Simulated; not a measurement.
**Nudged elastic band run: Ca$_{4}$F$_{9}$**

Input file:

```yaml
crystal:
  lattice:
    - [5.46295, 0.0, 0.0]
    - [0.0, 5.46295, 0.0]
    - [0.0, 0.0, 21.560162]
  atoms:
    - { symbol: Ca, position: [0.0, 0.0, 0.0463818] }
    - { symbol: F, position: [0.18783079, 0.7004948, 0.25408523] }
    - { symbol: F, position: [0.01455331, 0.11289503, 0.21099176] }
    - { symbol: Ca, position: [-0.1004379, 0.49210176, 0.20561234] }
    - { symbol: F, position: [0.25, 0.25, 0.1097273] }
    - { symbol: F, position: [0.25, 0.75, 0.1097273] }
    - { symbol: Ca, position: [0.39951195, 0.00304304, 0.20558428] }
    - { symbol: F, position: [0.75, 0.75, 0.1097273] }
    - { symbol: F, position: [0.75, 0.25, 0.1097273] }
    - { symbol: Ca, position: [0.5, 0.5, 0.0463818] }
    - { symbol: F, position: [0.5143287, 0.38232733, 0.21124891] }
    - { symbol: F, position: [0.68822576, 0.79485206, 0.25368748] }
    - { symbol: Ca, position: [-0.0369408, -0.0131816, 0.3202354] }
    - { symbol: F, position: [0.15763894, 0.73169978, 0.50813193] }
    - { symbol: F, position: [0.04932842, 0.1618548, 0.42149807] }
    - { symbol: Ca, position: [-0.10503096, 0.52872951, 0.44326845] }
    - { symbol: F, position: [0.35014768, 0.11815351, 0.30863557] }
    - { symbol: F, position: [0.18168984, 0.70343075, 0.38115563] }
    - { symbol: Ca, position: [0.39866372, -0.0354004, 0.44336603] }
    - { symbol: F, position: [0.68125444, 0.79019284, 0.37980569] }
    - { symbol: F, position: [0.85076371, 0.37634917, 0.30862381] }
    - { symbol: Ca, position: [0.46280388, 0.50782259, 0.32003084] }
    - { symbol: F, position: [0.54993041, 0.33009166, 0.42026705] }
    - { symbol: F, position: [0.6561265, 0.7581096, 0.50554972] }
    - { symbol: F, position: [0.15613525, 0.71215461, 0.60376547] }
    - { symbol: F, position: [0.15532263, 0.69763542, 0.67175968] }
basis:
  ecutwfc: 420.0
kpoints:
  mp_grid: { grid: [2, 2, 1] }
hamiltonian:
  xc: pbesol
  pseudopotentials: { kind: paw, paw: { folder: soft_1 } }
scf:
  occupations: { method: gaussian, width: 0.05 }
  lower_state_search: "off"
neb:
  images: 5
  f_tol: 0.05
  initial_path: idpp
  max_iterations: 20
  constraints: [{ sites: [0, 4, 5, 7, 8, 9] }]
  final_atoms:
    - { symbol: Ca, position: [0.0, 0.0, 0.04638184] }
    - { symbol: F, position: [0.4837368, 0.60002793, 0.20800616] }
    - { symbol: F, position: [0.30724555, 0.19748668, 0.25443231] }
    - { symbol: Ca, position: [0.09732678, 0.4990906, 0.20243396] }
    - { symbol: F, position: [0.25, 0.25, 0.10972726] }
    - { symbol: F, position: [0.25, 0.75, 0.10972726] }
    - { symbol: Ca, position: [0.59222755, -0.01556412, 0.20217172] }
    - { symbol: F, position: [0.75, 0.75, 0.10972726] }
    - { symbol: F, position: [0.75, 0.25, 0.10972726] }
    - { symbol: Ca, position: [0.5, 0.5, 0.04638184] }
    - { symbol: F, position: [0.81108293, 0.28826081, 0.2509347] }
    - { symbol: F, position: [0.98025142, 0.87502777, 0.21182037] }
    - { symbol: Ca, position: [0.02419214, 0.00649473, 0.3189768] }
    - { symbol: F, position: [0.3524588, 0.75534482, 0.46818628] }
    - { symbol: F, position: [0.44617242, -0.12194464, 0.556889] }
    - { symbol: Ca, position: [0.05534596, 0.48739705, 0.44544096] }
    - { symbol: F, position: [0.32017837, 0.23956631, 0.39018169] }
    - { symbol: F, position: [0.15726942, 0.62155097, 0.30950706] }
    - { symbol: Ca, position: [0.61830223, 0.06011193, 0.45298995] }
    - { symbol: F, position: [0.6318373, 0.87042705, 0.30290947] }
    - { symbol: F, position: [0.81188277, 0.2878412, 0.37696233] }
    - { symbol: Ca, position: [0.53692519, 0.47490313, 0.31395724] }
    - { symbol: F, position: [0.98849297, 0.14193585, 0.49883084] }
    - { symbol: F, position: [0.87251, 0.80671881, 0.40633436] }
    - { symbol: F, position: [0.52098801, -0.02362078, 0.61741157] }
    - { symbol: F, position: [0.68298835, 0.43545366, 0.49418254] }
  order_check: false
```

Run as:

```bash
$ dft run input.yaml --threads 2 --pin off --max-ram 5120MiB --backend cpu --events-out ev --progress --plain --runs-dir out
```

Output, in part (warnings, iteration lines):

```
NEB end point (image 0): max|allowed force component| = 1.734e-2 eV/Å (the criterion of neb.relax_end_points is 1.000e-2)
NEB end point (image 6): max|allowed force component| = 1.817e-2 eV/Å (the criterion of neb.relax_end_points is 1.000e-2)
NEB iter   1: max|band force component| = 2.604e0 eV/Å  barrier→ = 5.8279 eV  barrier← = 5.2731 eV  Δτ_max = 0.2000 Å  (302 SCF iters)
NEB iter   2: max|band force component| = 2.989e0 eV/Å  barrier→ = 4.5500 eV  barrier← = 3.9952 eV  Δτ_max = 0.1095 Å  (169 SCF iters)
NEB iter   3: max|band force component| = 3.189e0 eV/Å  barrier→ = 3.8808 eV  barrier← = 3.3260 eV  Δτ_max = 0.1097 Å  (157 SCF iters)
NEB iter   4: max|band force component| = 5.344e0 eV/Å  barrier→ = 3.2405 eV  barrier← = 2.6857 eV  Δτ_max = 0.0523 Å  (135 SCF iters)
NEB iter   5: max|band force component| = 1.855e0 eV/Å  barrier→ = 2.8683 eV  barrier← = 2.3135 eV  Δτ_max = 0.1070 Å  (116 SCF iters)
NEB iter   6: max|band force component| = 2.500e0 eV/Å  barrier→ = 2.0859 eV  barrier← = 1.5311 eV  Δτ_max = 0.2000 Å  (122 SCF iters)
NEB iter   7: max|band force component| = 2.248e0 eV/Å  barrier→ = 1.4405 eV  barrier← = 0.8857 eV  Δτ_max = 0.1058 Å  (113 SCF iters)
NEB iter   8: max|band force component| = 1.877e0 eV/Å  barrier→ = 1.4303 eV  barrier← = 0.8754 eV  Δτ_max = 0.1030 Å  (108 SCF iters)
NEB iter   9: max|band force component| = 7.670e-1 eV/Å  barrier→ = 1.4300 eV  barrier← = 0.8752 eV  Δτ_max = 0.2000 Å  (110 SCF iters)
NEB iter  10: max|band force component| = 7.804e-1 eV/Å  barrier→ = 1.3772 eV  barrier← = 0.8224 eV  Δτ_max = 0.2000 Å  (113 SCF iters)
NEB iter  11: max|band force component| = 5.713e-1 eV/Å  barrier→ = 1.3090 eV  barrier← = 0.7542 eV  Δτ_max = 0.2000 Å  (112 SCF iters)
NEB iter  12: max|band force component| = 1.908e-1 eV/Å  barrier→ = 1.3711 eV  barrier← = 0.8163 eV  CI = image 2  Δτ_max = 0.2000 Å  (109 SCF iters)
NEB iter  13: max|band force component| = 6.776e-1 eV/Å  barrier→ = 1.4876 eV  barrier← = 0.9328 eV  CI = image 2  Δτ_max = 0.1044 Å  (111 SCF iters)
NEB iter  14: max|band force component| = 2.500e-1 eV/Å  barrier→ = 1.4898 eV  barrier← = 0.9350 eV  CI = image 2  Δτ_max = 0.2000 Å  (104 SCF iters)
NEB iter  15: max|band force component| = 1.934e-1 eV/Å  barrier→ = 1.4254 eV  barrier← = 0.8705 eV  CI = image 2  Δτ_max = 0.2000 Å  (107 SCF iters)
NEB iter  16: max|band force component| = 2.754e-1 eV/Å  barrier→ = 1.3630 eV  barrier← = 0.8082 eV  CI = image 2  Δτ_max = 0.1041 Å  (101 SCF iters)
NEB iter  17: max|band force component| = 3.129e-1 eV/Å  barrier→ = 1.3584 eV  barrier← = 0.8036 eV  CI = image 2  Δτ_max = 0.1048 Å  (96 SCF iters)
NEB iter  18: max|band force component| = 3.955e-1 eV/Å  barrier→ = 1.3488 eV  barrier← = 0.7940 eV  CI = image 2  Δτ_max = 0.0505 Å  (100 SCF iters)
NEB iter  19: max|band force component| = 2.038e-1 eV/Å  barrier→ = 1.3421 eV  barrier← = 0.7873 eV  CI = image 2  Δτ_max = 0.1018 Å  (89 SCF iters)
NEB iter  20: max|band force component| = 2.445e-1 eV/Å  barrier→ = 1.3360 eV  barrier← = 0.7812 eV  CI = image 2  Δτ_max = 0.1014 Å  (98 SCF iters)
Error: NEB band did not converge after 20 iterations: max|band force component| = 2.44e-1 eV/Å (threshold 5.0e-2); raise `neb.max_iterations` in a new run, which can start from the last band evaluated (`neb.initial_path`, with `crystal.atoms` and `neb.final_atoms` set to its first and last images), …
```

The run ended unconverged. The band didn't meet its force threshold, so its energies are provisional: the largest band force was still 0.24 eV/Å, and over the last iterations the top moved between 1.34 and 1.35 eV. Neighbouring images lie up to 3.1 Å apart, so the band is torn or far too coarse. Inner images lie below an end point, which means an intermediate or an end that isn't the lowest structure nearby. Limits of this set-up: coarse k mesh, slab without dipole correction, no dispersion correction for a molecule that may bind weakly, PAW files made for another functional, a typed lattice constant that wasn't relaxed here.

Final band (atoms are numbered from 1 in the order of the input):

```json
{"image": "0", "path coordinate (Å)": "0.00", "energy (eV)": "0.00", "F2–Ca13 (Å)": "2.45", "Ca4–F21 (Å)": "2.32", "Ca7–F17 (Å)": "2.32"}
{"image": "1", "path coordinate (Å)": "3.05", "energy (eV)": "0.18", "F2–Ca13 (Å)": "2.51", "Ca4–F21 (Å)": "2.43", "Ca7–F17 (Å)": "2.45"}
{"image": "2", "path coordinate (Å)": "6.10", "energy (eV)": "1.34", "F2–Ca13 (Å)": "2.92", "Ca4–F21 (Å)": "3.81", "Ca7–F17 (Å)": "4.06"}
{"image": "3", "path coordinate (Å)": "9.23", "energy (eV)": "0.31", "F2–Ca13 (Å)": "3.86", "Ca4–F21 (Å)": "4.37", "Ca7–F17 (Å)": "4.19"}
{"image": "4", "path coordinate (Å)": "12.37", "energy (eV)": "0.48", "F2–Ca13 (Å)": "4.05", "Ca4–F21 (Å)": "4.22", "Ca7–F17 (Å)": "4.37"}
{"image": "5", "path coordinate (Å)": "15.51", "energy (eV)": "0.74", "F2–Ca13 (Å)": "4.02", "Ca4–F21 (Å)": "4.23", "Ca7–F17 (Å)": "4.34"}
{"image": "6", "path coordinate (Å)": "18.62", "energy (eV)": "0.55", "F2–Ca13 (Å)": "4.12", "Ca4–F21 (Å)": "4.23", "Ca7–F17 (Å)": "4.54"}
```

The run took 35 min on 2 threads of Arm Neoverse V2, on a shared host, peak memory 2 GiB.
